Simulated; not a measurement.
**GeH2 (singlet): one geometry, many settings at a displaced geometry (v2)**

What do other methods and options give for GeH2 (singlet) at this geometry, and how long do they take?

Method: the settings change from run to run; program: unnamed code, Gaussian basis.

15 further runs of the same task are left out: 1 for a mislabelled method, 5 that didn't finish, 9 set aside as unsound or not needed.

## 1. The system

The geometry is a PBE0/def2-TZVP stationary point (not a proven minimum) with its atoms shifted at random (size 0.100 Å). No spin-orbit coupling is included. The filled d shell of Ge may be among the frozen orbitals whatever the setting's name suggests; the logs give the count.

3 atoms, charge 0, spin multiplicity 1.

Atoms are counted from 1 here; the program's logs count them from 0.

Bond lengths: Ge1–H2 1.600 Å, Ge1–H3 1.582 Å. Angles: H2–Ge1–H3 90.5°.

## 2. MP2 on RHF/cc-pVDZ

in.yaml

```yaml
crystal:
  periodic: [false, false, false]
  atoms:
    - {symbol: Ge, position_ang: [0.003418, -0.030054, -0.000203]}
    - {symbol: H, position_ang: [-0.161457, 1.099170, -1.122097]}
    - {symbol: H, position_ang: [-0.084836, 1.066740, 1.136705]}
basis:
  gaussian: {orbitals: cc-pVDZ}
magnetization: {spin_polarized: false}
correlation: {method: mp2, electrons: outside_noble_gas}
```

Run with:

```
$ dft run in.yaml --threads 1 --pin off --events-out ev --progress --plain --max-ram 2393MiB
```

The program printed:

```text
Functional definition: HF
  name "HF"
  cite "Fock, Z. Phys. 61, 126 (1930) doi:10.1007/BF01340294"
  parent pbe
  exchange = exact_x
  correlation = 0
414 factors; integrals over basis functions are off by at most 1.3e-3 eV
mean field evaluation 1: about -56502.6322 eV, gradient 6.8e0 eV
mean field evaluation 2: about -56502.6336 eV, gradient 6.8e0 eV
mean field evaluation 4: about -56502.9061 eV, gradient 4.8e-1 eV
mean field evaluation 8: about -56502.9076 eV, gradient 8.5e-7 eV
mean field -56502.90755151 eV, -2076.4435534716 hartree, gradient 8.4e-7 eV, S^2 0.000000; 0 other end points of the search recorded, 0 dependent functions left out; unrestricted orbitals would lower it
mean field evaluation 16: about -56502.9328 eV, gradient 1.4e-1 eV
14 core orbitals not correlated: weight in the atoms' cores, before any rotation towards them, 0.999 or more for the frozen orbitals, at most 0.000 for the correlated occupied ones
reference -56502.90755151 eV, -2076.4435534716 hartree; 3, 3 occupied and 20, 20 virtual orbitals, 414 factors
second order -2.27761376 eV of doubles, -0.00000000 eV of singles
Total energy: -56505.18516527 eV, -2076.5272542337 hartree
```

It took 0.3 s on 1 thread of Arm Neoverse V2, shared host.

## 3. BCCD(T) on UHF/cc-pVDZ

Edit in.yaml of step 2 so:

```diff
@@ -8,3 +8,4 @@
   gaussian: {orbitals: cc-pVDZ}
-magnetization: {spin_polarized: false}
-correlation: {method: mp2, electrons: outside_noble_gas}
+magnetization: {spin_polarized: true, initial_magnetization: 0}
+correlation: {method: bccd_t, electrons: outside_noble_gas, diis_vectors: 12}
+scf: {lower_state_search: full}
```

Launched as before.

The program printed, shortened:

```text
Functional definition: HF
  name "HF"
  cite "Fock, Z. Phys. 61, 126 (1930) doi:10.1007/BF01340294"
  parent pbe
[...]
414 factors; integrals over basis functions are off by at most 1.3e-3 eV
[...]
mean field -56502.93455612 eV, -2076.4445458728 hartree, gradient 2.7e-6 eV, S^2 0.225416; 8 other end points of the search recorded, 0 dependent functions left out
determinant -56502.93455612 eV, -2076.4445458728 hartree, with singles and doubles -56505.89085820 eV, -2076.5531879706 hartree
determinant -56501.30511488 eV, -2076.3846650118 hartree, with singles and doubles -56504.11693085 eV, -2076.4879973427 hartree
14 core orbitals not correlated: weight in the atoms' cores, before any rotation towards them, 0.999 or more for the frozen orbitals, at most 0.000 for the correlated occupied ones
reference -56502.93455612 eV, -2076.4445458728 hartree; 3, 3 occupied and 20, 20 virtual orbitals, 414 factors
second order -2.15328979 eV of doubles, -0.00000000 eV of singles
cycle   1  -2.99665575 eV  change   -4.0e-2 eV  update   2.2e-2
[...]
cycle  11  -2.96406956 eV  change   -9.7e-7 eV  update   3.1e-6
perturbative correction -0.05604580 eV, -0.0020596450 hartree
Total energy: -56505.95467148 eV, -2076.5555330651 hartree
```

Run time: 1.2 s. Hardware: 1 thread of Arm Neoverse V2, shared host.

From the report: ⟨S²⟩ of the determinant 0.225 (pure singlet: 0.00); correlation -3.0201 eV; largest double amplitude 0.09.

## 4. CASSCF(10,7)/cc-pVDZ

in.yaml

```yaml
crystal:
  periodic: [false, false, false]
  atoms:
    - {symbol: Ge, position_ang: [0.003418, -0.030054, -0.000203]}
    - {symbol: H, position_ang: [-0.161457, 1.099170, -1.122097]}
    - {symbol: H, position_ang: [-0.084836, 1.066740, 1.136705]}
basis:
  gaussian: {orbitals: cc-pVDZ}
correlation: {active_space: {window: {electrons: 10, orbitals: 7}, states: [{multiplicity: 1, weights: [1, 1, 1]}, {multiplicity: 3, weights: [1]}], root: 2}}
```

Launched as before.

The program printed:

```text
Functional definition: HF
  name "HF"
  cite "Fock, Z. Phys. 61, 126 (1930) doi:10.1007/BF01340294"
  parent pbe
  exchange = exact_x
  correlation = 0
717 factors; integrals over basis functions are off by at most 1.3e-7 eV
mean field evaluation 1: about -56502.6241 eV, gradient 6.8e0 eV
mean field evaluation 2: about -56502.6333 eV, gradient 6.8e0 eV
mean field evaluation 4: about -56502.9056 eV, gradient 4.8e-1 eV
mean field evaluation 8: about -56502.9076 eV, gradient 1.6e-4 eV
mean field -56502.90761060 eV, -2076.4435556433 hartree, gradient 2.1e-6 eV, S^2 0.000000; 0 other end points of the search recorded, 0 dependent functions left out
reference -56502.90761060 eV, -2076.4435556433 hartree; 17, 17 occupied and 20, 20 virtual orbitals, 717 factors
state -56503.53571292 eV, -2076.4666379777 hartree
state -56500.89446856 eV, -2076.3695740377 hartree
state -56498.81276704 eV, -2076.2930729178 hartree
state -56502.30850221 eV, -2076.4215388161 hartree
Total energy: -56498.81276704 eV, -2076.2930729178 hartree
```

It took 2.4 s on 1 thread of Arm Neoverse V2, shared host.

From the report: 441 determinants; active occupations (of the averaged states) 2.00, 2.00, 1.98, 1.73, 1.49, 0.76, 0.04.

## 5. CCSDT(Q)/B/def2-TZVP

in.yaml

```yaml
crystal:
  periodic: [false, false, false]
  atoms:
    - {symbol: Ge, position_ang: [0.003418, -0.030054, -0.000203]}
    - {symbol: H, position_ang: [-0.161457, 1.099170, -1.122097]}
    - {symbol: H, position_ang: [-0.084836, 1.066740, 1.136705]}
basis:
  gaussian: {orbitals: def2-TZVP}
magnetization: {spin_polarized: false}
hamiltonian: {xc: {name: r2SCAN}}
correlation: {method: ccsdt_q_b, electrons: outside_noble_gas, diis_vectors: 12}
scf: {lower_state_search: full}
```

Same command.

The program printed, shortened:

```text
Functional definition: r2SCAN
  name "r2SCAN"
  cite "Furness, Kaplan, Ning, Perdew & Sun, J. Phys. Chem. Lett. 11, 8208 (2020) doi:10.1021/acs.jpclett.0c02405"
  cite "Furness, Kaplan, Ning, Perdew & Sun, J. Phys. Chem. Lett. 11, 9248 (2020) doi:10.1021/acs.jpclett.0c03077"
  parent r2scan
[...]
749 factors; integrals over basis functions are off by at most 2.6e-7 eV
[...]
mean field -56548.68795102 eV, -2078.1259521225 hartree, gradient 5.6e-6 eV, S^2 0.000000; 0 other end points of the search recorded, 0 dependent functions left out
14 core orbitals not correlated: weight in the atoms' cores, before any rotation towards them, 0.999 or more for the frozen orbitals, at most 0.000 for the correlated occupied ones
reference -56503.28554395 eV, -2076.4574444376 hartree; 3, 3 occupied and 43, 43 virtual orbitals, 749 factors
second order -2.77528028 eV of doubles, -0.16843702 eV of singles
cycle   1  -3.36389878 eV  change   -4.2e-1 eV  update   6.1e-2
[...]
cycle  13  -3.66119445 eV  change    4.1e-7 eV  update   3.8e-7
perturbative correction -0.00330704 eV, -0.0001215315 hartree
Total energy: -56506.95004544 eV, -2076.5921123836 hartree
```

Run time: 4.6 s. Hardware: 1 thread of Arm Neoverse V2, shared host.

From the report: correlation -3.6645 eV; T1 0.018; largest double amplitude 0.10. The orbitals are Kohn-Sham ones, so correlation energy and T1 don't compare with those on Hartree-Fock orbitals.

## 6. CCSDT on UHF/aug-cc-pVDZ

in.yaml

```yaml
crystal:
  periodic: [false, false, false]
  atoms:
    - {symbol: Ge, position_ang: [0.003418, -0.030054, -0.000203]}
    - {symbol: H, position_ang: [-0.161457, 1.099170, -1.122097]}
    - {symbol: H, position_ang: [-0.084836, 1.066740, 1.136705]}
basis:
  gaussian: {orbitals: aug-cc-pVDZ}
magnetization: {spin_polarized: true, initial_magnetization: 0}
correlation: {method: ccsdt, electrons: outside_noble_gas}
```

Same command.

The program printed, shortened:

```text
Functional definition: HF
  name "HF"
  cite "Fock, Z. Phys. 61, 126 (1930) doi:10.1007/BF01340294"
  parent pbe
[...]
952 factors; integrals over basis functions are off by at most 2.3e-7 eV
[...]
mean field -56502.96547405 eV, -2076.4456820858 hartree, gradient 4.5e-6 eV, S^2 0.241359; 6 other end points of the search recorded, 0 dependent functions left out
determinant -56502.96547405 eV, -2076.4456820858 hartree, with singles and doubles -56506.05895348 eV, -2076.5593653582 hartree
determinant -56501.35258339 eV, -2076.3864094474 hartree, with singles and doubles -56504.28375111 eV, -2076.4941278741 hartree
determinant -56502.93443476 eV, -2076.4445414130 hartree, with singles and doubles -56506.07816635 eV, -2076.5600714181 hartree
determinant -56502.96547405 eV, -2076.4456820858 hartree, with singles and doubles -56506.05508528 eV, -2076.5592232042 hartree
determinant -56502.93443476 eV, -2076.4445414130 hartree, with singles and doubles -56506.06136008 eV, -2076.5594537989 hartree
14 core orbitals not correlated: weight in the atoms' cores, before any rotation towards them, 0.999 or more for the frozen orbitals, at most 0.000 for the correlated occupied ones
reference -56502.93443476 eV, -2076.4445414130 hartree; 3, 3 occupied and 37, 37 virtual orbitals, 952 factors
second order -2.39489023 eV of doubles, -0.00000000 eV of singles
cycle   1  -2.89984260 eV  change   -5.0e-1 eV  update   6.6e-2
[...]
cycle  15  -3.20914912 eV  change    2.6e-7 eV  update   1.1e-7
Total energy: -56506.14358388 eV, -2076.5624754680 hartree
```

Wall time 7.5 s (1 thread of Arm Neoverse V2, shared host).

From the report: ⟨S²⟩ of the determinant 0.000 (pure singlet: 0.00); correlation -3.2091 eV; T1 0.013; largest double amplitude 0.08.

## 7. All runs side by side

Where basis and cores are those of an earlier FCI/cc-pVDZ run (-56505.9729 eV), and the state is the same kind, the miss against it is given.

| level | correlated | functions | energy (eV) | from FCI (meV) | time |
| --- | --- | --- | --- | --- | --- |
| MP2 on RHF/cc-pVDZ | outside noble gas | 37 | -56505.1852 | 787.7 | 0.3 s |
| BCCD(T) on UHF/cc-pVDZ | outside noble gas | 37 | -56505.9547 | 18.2 | 1.2 s |
| CASSCF(10,7)/cc-pVDZ (excited root 2 of an average) |  | 37 | -56498.8128 |  | 2.4 s |
| CCSDT(Q)/B/def2-TZVP (on r2SCAN orbitals) | outside noble gas | 60 | -56506.9500 |  | 4.6 s |
| CCSDT on UHF/aug-cc-pVDZ | outside noble gas | 54 | -56506.1436 |  | 7.5 s |

## 8. Summary of results

```
quantity                            value
    runs                                5
quickest        MP2 on RHF/cc-pVDZ, 0.3 s
 slowest  CCSDT on UHF/aug-cc-pVDZ, 7.5 s
```

What this shows: Total energies in different bases, with other cores or another treatment of relativity can't be set against each other. CCSDT on UHF/aug-cc-pVDZ took 25 times as long as MP2 on RHF/cc-pVDZ; the jobs differ in more than the method. Among the correlated runs with a miss given, it spans +18 to +788 meV.
